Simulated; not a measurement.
Program: an electronic-structure code.

Input:

```yaml
crystal:
  lattice:
    - [5.7986, 0.0, 0.0]
    - [-2.8993, 5.021735, 0.0]
    - [0.0, 0.0, 15.2471]
  atoms:
    - { symbol: W, position: [0.0, 0.0, 0.0655862] }
    - { symbol: C, position: [0.33239205, 0.16558117, 0.15276987] }
    - { symbol: W, position: [-0.00414085, -0.00310451, 0.25067173] }
    - { symbol: C, position: [0.33202915, 0.17036674, 0.33289487] }
    - { symbol: W, position: [0.0, 0.5, 0.0655862] }
    - { symbol: C, position: [0.33451226, 0.66756404, 0.15365206] }
    - { symbol: W, position: [0.00126787, 0.5008429, 0.25302459] }
    - { symbol: C, position: [0.35352469, 0.67334766, 0.33679851] }
    - { symbol: W, position: [0.5, 0.0, 0.0655862] }
    - { symbol: C, position: [0.83265108, 0.16818484, 0.15163699] }
    - { symbol: W, position: [0.50165731, 0.00199394, 0.25131226] }
    - { symbol: C, position: [0.8332243, 0.16403231, 0.32558618] }
    - { symbol: W, position: [0.5, 0.5, 0.0655862] }
    - { symbol: C, position: [0.83334703, 0.66431113, 0.15215839] }
    - { symbol: W, position: [0.50269938, 0.50033343, 0.25031218] }
    - { symbol: C, position: [0.82470278, 0.66622097, 0.33166908] }
    - { symbol: Al, position: [0.02609623, 0.65797316, 0.43087109] }
    - { symbol: Cl, position: [-0.14664346, 0.48273585, 0.55291358] }
    - { symbol: Cl, position: [0.44206688, 0.70556482, 0.45448411] }
    - { symbol: Cl, position: [0.26800776, 1.12491382, 0.44817577] }
basis:
  ecutwfc: 420.0
kpoints:
  mp_grid: { grid: [4, 4, 1] }
hamiltonian:
  xc: pbe
  dispersion: d3bj
  pseudopotentials: { kind: paw, paw: { folder: soft_1 } }
scf:
  occupations: { method: fermi_dirac, width: 0.15 }
  lower_state_search: "off"
  max_iter: 53
neb:
  images: 0
  f_tol: 0.05
  max_iterations: 8
  order_check: false
  spring: 0.1
  optimiser: fire
  constraints: [{ sites: [0, 4, 8, 12] }]
  final_atoms:
    - { symbol: W, position: [0.0, 0.0, 0.06558624] }
    - { symbol: C, position: [0.33466591, 0.1693659, 0.15285542] }
    - { symbol: W, position: [0.00033778, -0.00091229, 0.25088928] }
    - { symbol: C, position: [0.33945024, 0.17901587, 0.33451741] }
    - { symbol: W, position: [0.0, 0.49999999, 0.06558624] }
    - { symbol: C, position: [0.3318939, 0.66731077, 0.15205125] }
    - { symbol: W, position: [-0.00153889, 0.49705117, 0.2531256] }
    - { symbol: C, position: [0.33435379, 0.66685601, 0.33064775] }
    - { symbol: W, position: [0.5, 0.0, 0.06558624] }
    - { symbol: C, position: [0.83253523, 0.16511638, 0.1536954] }
    - { symbol: W, position: [0.49864037, -0.00093814, 0.25087229] }
    - { symbol: C, position: [0.82025139, 0.14061671, 0.33600432] }
    - { symbol: W, position: [0.5, 0.49999999, 0.06558624] }
    - { symbol: C, position: [0.83539695, 0.66731217, 0.15204779] }
    - { symbol: W, position: [0.50322327, 0.50652008, 0.24981692] }
    - { symbol: C, position: [0.83224486, 0.66677388, 0.33067999] }
    - { symbol: Al, position: [0.1409485, 0.78215921, 0.41216297] }
    - { symbol: Cl, position: [-0.20589801, 1.08853602, 0.44788038] }
    - { symbol: Cl, position: [0.08218475, 0.66282978, 0.54595204] }
    - { symbol: Cl, position: [0.37222913, 1.24466348, 0.44919863] }
```

Launched with:

```bash
$ dft run input.yaml --threads 4 --pin off --max-ram 10240MiB --backend cpu --events-out ev --progress --plain --runs-dir out
```

What happens when this is run?

The input was rejected before any iteration.

```
Error: invalid value for `neb.images`: must be ≥ 1; got 0
```

The PBE-D3(BJ) path search behind this (20 atoms in its input) lasted 0.02 s of wall time on 4 threads of AMD EPYC 9R45 (Zen 5). The host was shared, and the program was a development build.
